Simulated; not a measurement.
# H₂Br (doublet): correlated methods under varied settings at distance Br1–H2 along a hydrogen transfer = 1.603 Å

Aim: run H₂Br (doublet) at one geometry under a spread of methods and options, and see what each costs and gives.

Method: the settings change from run to run; program: unnamed code, Gaussian basis.

9 further runs of the same task are left out: 7 that didn't finish, 2 set aside as unsound or not needed.

**1. The geometry**

The geometry derives from fragments relaxed apart (PBE0/def2-TZVP) and kept rigid, so it is no stationary point. A hydrogen atom is moved between rigid fragments. No spin-orbit coupling is included. The filled d shell of Br may be among the frozen orbitals whatever the setting's name suggests; the logs give the count.

3 atoms, charge 0, spin multiplicity 2.

Atoms are counted from 1 here; the program's logs count them from 0.

Bond lengths: Br1–H2 1.603 Å.

**2. CASSCF(3,6)/6-31G**

Contents of in.yaml:

```yaml
crystal:
  periodic: [false, false, false]
  atoms:
    - {symbol: Br, position_ang: [0.000000, 0.000000, -1.468667]}
    - {symbol: H, position_ang: [0.000000, 0.000000, 0.134333]}
    - {symbol: H, position_ang: [0.000000, 0.000000, 1.334333]}
basis:
  gaussian: {orbitals: 6-31G}
magnetization: {spin_polarized: false, initial_magnetization: 1}
correlation: {active_space: {window: {electrons: 3, orbitals: 6}}}
scf: {lower_state_search: off}
output: {forces: true}
```

On the command line:

```sh
$ dft run in.yaml --threads 1 --pin off --events-out ev --progress --plain --max-ram 2393MiB
```

The log of the run:

```text
Functional definition: HF
  name "HF"
  cite "Fock, Z. Phys. 61, 126 (1930) doi:10.1007/BF01340294"
  parent pbe
  exchange = exact_x
  correlation = 0
these checks for a lower state are left out or cut short: stability, starts, cluster_reference, orbital_swaps, neighbouring_geometries, increment
323 factors; integrals over basis functions are off by at most 7.6e-4 eV
mean field evaluation 1: about -70017.0229 eV, gradient 9.4e0 eV
mean field evaluation 2: about -70017.0245 eV, gradient 9.4e0 eV
mean field evaluation 4: about -70017.6704 eV, gradient 1.8e0 eV
mean field evaluation 8: about -70017.7370 eV, gradient 1.0e-1 eV
mean field -70017.73704104 eV, -2573.1043765313 hartree, gradient 5.7e-7 eV, S^2 0.750000; 0 other end points of the search recorded, 0 dependent functions left out
reference -70017.73704104 eV, -2573.1043765313 hartree; 19, 18 occupied and 14, 15 virtual orbitals, 323 factors
state -70018.63148659 eV, -2573.1372467990 hartree
the calculation of the forces begins
Total energy: -70018.63148659 eV, -2573.1372467990 hartree
Atom 0 at     0.000000     0.000000    -1.468667 Å, force     0.000000     0.000000     0.211820 eV/Å
Atom 1 at     0.000000     0.000000     0.134333 Å, force    -0.000000    -0.000000     0.409602 eV/Å
Atom 2 at     0.000000     0.000000     1.334333 Å, force    -0.000000    -0.000000    -0.621421 eV/Å
Dipole moment:     0.000000    -0.000000     0.274067 e Å
Checks for a lower state left out: stability, starts, cluster_reference, orbital_swaps, neighbouring_geometries, increment
```

It took 2.9 s on 1 thread of Arm Neoverse N1, shared host.

From the report: 90 determinants; active occupations 1.95, 1.00, 0.05, 0.00, 0.00, 0.00.

**3. CCSD/6-31G***

in.yaml, as its differences from that of step 2:

```diff
@@ -7,5 +7,6 @@
 basis:
-  gaussian: {orbitals: 6-31G}
+  gaussian: {orbitals: "6-31G*"}
 magnetization: {spin_polarized: false, initial_magnetization: 1}
-correlation: {active_space: {window: {electrons: 3, orbitals: 6}}}
+hamiltonian: {xc: {name: B3LYP}}
+correlation: {method: ccsd, electrons: outside_noble_gas}
 scf: {lower_state_search: off}
```

Same command.

The log of the run, shortened:

```text
Functional definition: B3LYP
  name "B3LYP"
  cite "Stephens, Devlin, Chabalowski & Frisch, J. Phys. Chem. 98, 11623 (1994) doi:10.1021/j100096a001"
  cite "Becke, Phys. Rev. A 38, 3098 (1988) doi:10.1103/PhysRevA.38.3098"
  cite "Lee, Yang & Parr, Phys. Rev. B 37, 785 (1988) doi:10.1103/PhysRevB.37.785"
  cite "Vosko, Wilk & Nusair, Can. J. Phys. 58, 1200 (1980) doi:10.1139/p80-159"
[...]
395 factors; integrals over basis functions are off by at most 8.4e-4 eV
[...]
mean field -70068.87446355 eV, -2574.9836421464 hartree, gradient 6.6e-7 eV, S^2 0.750000; 0 other end points of the search recorded, 0 dependent functions left out
14 core orbitals not correlated: weight in the atoms' cores, before any rotation towards them, 1.000 or more for the frozen orbitals, at most 0.000 for the correlated occupied ones
reference -70018.82839481 eV, -2573.1444830428 hartree; 5, 4 occupied and 20, 21 virtual orbitals, 395 factors
second order -3.51837109 eV of doubles, -0.23553522 eV of singles
cycle   1  -4.07471447 eV  change   -3.2e-1 eV  update   4.2e-2
[...]
cycle  12  -4.20193318 eV  change    1.8e-7 eV  update   2.5e-7
[...]
Total energy: -70023.03032799 eV, -2573.2989012391 hartree
Atom 0 at     0.000000     0.000000    -1.468667 Å, force    -0.000000    -0.000000     0.886966 eV/Å
Atom 1 at     0.000000     0.000000     0.134333 Å, force     0.000000     0.000000    -0.450689 eV/Å
Atom 2 at     0.000000     0.000000     1.334333 Å, force    -0.000000    -0.000000    -0.436277 eV/Å
Dipole moment:     0.000000     0.000000     0.288345 e Å
Checks for a lower state left out: starts, cluster_reference, orbital_swaps, neighbouring_geometries, increment
```

Run time: 4 s. Hardware: 1 thread of Arm Neoverse N1, shared host.

From the report: correlation -4.2019 eV; T1 0.024; largest double amplitude 0.10. The orbitals are Kohn-Sham ones, so correlation energy and T1 don't compare with those on Hartree-Fock orbitals.

**4. CCSDT/6-31G**

Contents of in.yaml:

```yaml
crystal:
  periodic: [false, false, false]
  atoms:
    - {symbol: Br, position_ang: [0.000000, 0.000000, -1.468667]}
    - {symbol: H, position_ang: [0.000000, 0.000000, 0.134333]}
    - {symbol: H, position_ang: [0.000000, 0.000000, 1.334333]}
basis:
  gaussian: {orbitals: 6-31G, point_charges: [{charge: -0.50, position_ang: [3.969, 0.642, -0.546]}]}
magnetization: {spin_polarized: false, initial_magnetization: 1}
hamiltonian: {xc: {name: B3LYP}}
correlation: {method: ccsdt, electrons: outside_noble_gas}
```

Same command.

The log of the run, shortened:

```text
Functional definition: B3LYP
  name "B3LYP"
  cite "Stephens, Devlin, Chabalowski & Frisch, J. Phys. Chem. 98, 11623 (1994) doi:10.1021/j100096a001"
  cite "Becke, Phys. Rev. A 38, 3098 (1988) doi:10.1103/PhysRevA.38.3098"
  cite "Lee, Yang & Parr, Phys. Rev. B 37, 785 (1988) doi:10.1103/PhysRevB.37.785"
  cite "Vosko, Wilk & Nusair, Can. J. Phys. 58, 1200 (1980) doi:10.1139/p80-159"
[...]
498 factors; integrals over basis functions are off by at most 7.1e-8 eV
[...]
mean field -70067.00089601 eV, -2574.9147898093 hartree, gradient 1.3e-6 eV, S^2 0.750000; 0 other end points of the search recorded, 0 dependent functions left out
14 core orbitals not correlated: weight in the atoms' cores, before any rotation towards them, 1.000 or more for the frozen orbitals, at most 0.000 for the correlated occupied ones
reference -70017.44036250 eV, -2573.0934737961 hartree; 5, 4 occupied and 14, 15 virtual orbitals, 498 factors
second order -1.47209318 eV of doubles, -0.22572805 eV of singles
cycle   1  -1.93654297 eV  change   -2.4e-1 eV  update   4.6e-2
[...]
cycle  15  -2.08502917 eV  change    6.4e-7 eV  update   3.0e-7
Total energy: -70019.52539167 eV, -2573.1700972049 hartree
```

Run time: 3.1 s. Hardware: 1 thread of Arm Neoverse N1, shared host.

From the report: correlation -2.0850 eV; T1 0.024; largest double amplitude 0.12. The orbitals are Kohn-Sham ones, so correlation energy and T1 don't compare with those on Hartree-Fock orbitals.

**5. CCSDT(Q) on ROHF/6-31G**

Contents of in.yaml:

```yaml
crystal:
  periodic: [false, false, false]
  atoms:
    - {symbol: Br, position_ang: [0.000000, 0.000000, -1.468667]}
    - {symbol: H, position_ang: [0.000000, 0.000000, 0.134333]}
    - {symbol: H, position_ang: [0.000000, 0.000000, 1.334333]}
basis:
  gaussian: {orbitals: 6-31G}
magnetization: {spin_polarized: false, initial_magnetization: 1}
correlation: {method: ccsdt_q, electrons: valence}
```

Launched as before.

The log of the run, shortened:

```text
Functional definition: HF
  name "HF"
  cite "Fock, Z. Phys. 61, 126 (1930) doi:10.1007/BF01340294"
  parent pbe
[...]
498 factors; integrals over basis functions are off by at most 7.1e-8 eV
[...]
mean field -70017.73718731 eV, -2573.1043819066 hartree, gradient 1.5e-6 eV, S^2 0.750000; 3 other end points of the search recorded, 0 dependent functions left out
determinant -70017.73718731 eV, -2573.1043819066 hartree, with singles and doubles -70023.02319710 eV, -2573.2986391837 hartree
determinant -70015.71209151 eV, -2573.0299610089 hartree, with singles and doubles -70020.86592567 eV, -2573.2193609208 hartree
9 core orbitals not correlated: weight in the atoms' cores, before any rotation towards them, 1.000 or more for the frozen orbitals, at most 0.000 for the correlated occupied ones
reference -70017.73718731 eV, -2573.1043819066 hartree; 10, 9 occupied and 14, 15 virtual orbitals, 498 factors
second order -5.04517417 eV of doubles, -0.06932166 eV of singles
cycle   1  -5.08007539 eV  change    3.8e-2 eV  update   5.4e-2
[...]
cycle  13  -5.32774181 eV  change   -3.3e-7 eV  update   3.1e-7
perturbative correction -0.00060546 eV, -0.0000222504 hartree
Total energy: -70023.06553458 eV, -2573.3001950573 hartree
```

Run time: 22 s. Hardware: 1 thread of Arm Neoverse N1, shared host; peak memory 0.42 GiB.

From the report: correlation -5.3283 eV; T1 0.022; largest double amplitude 0.12.

**6. The runs in one table**

Where basis and cores are those of an earlier FCI/6-31G run (-70019.6344 eV), and the state is the same kind, the miss against it is given.

| level | correlated | functions | energy (eV) | from FCI (meV) | time |
| --- | --- | --- | --- | --- | --- |
| CASSCF(3,6)/6-31G |  | 33 | -70018.6315 | 1002.9 | 2.9 s |
| CCSD/6-31G* (on B3LYP orbitals) | outside noble gas | 39 | -70023.0303 |  | 4 s |
| CCSDT/6-31G (beside a point charge, on B3LYP orbitals) | outside noble gas | 33 | -70019.5254 |  | 3.1 s |
| CCSDT(Q) on ROHF/6-31G | valence | 33 | -70023.0655 |  | 22 s |

**7. Summary of results**

| quantity | value |
| --- | --- |
| runs | 4 |
| quickest | CASSCF(3,6)/6-31G, 2.9 s |
| slowest | CCSDT(Q) on ROHF/6-31G, 22 s |

In words: Total energies in different bases, with other cores or another treatment of relativity can't be set against each other. CCSDT(Q) on ROHF/6-31G took 8 times as long as CASSCF(3,6)/6-31G; the jobs differ in more than the method. Hartree-Fock, CASSCF and CASCI lack dynamic correlation by design.
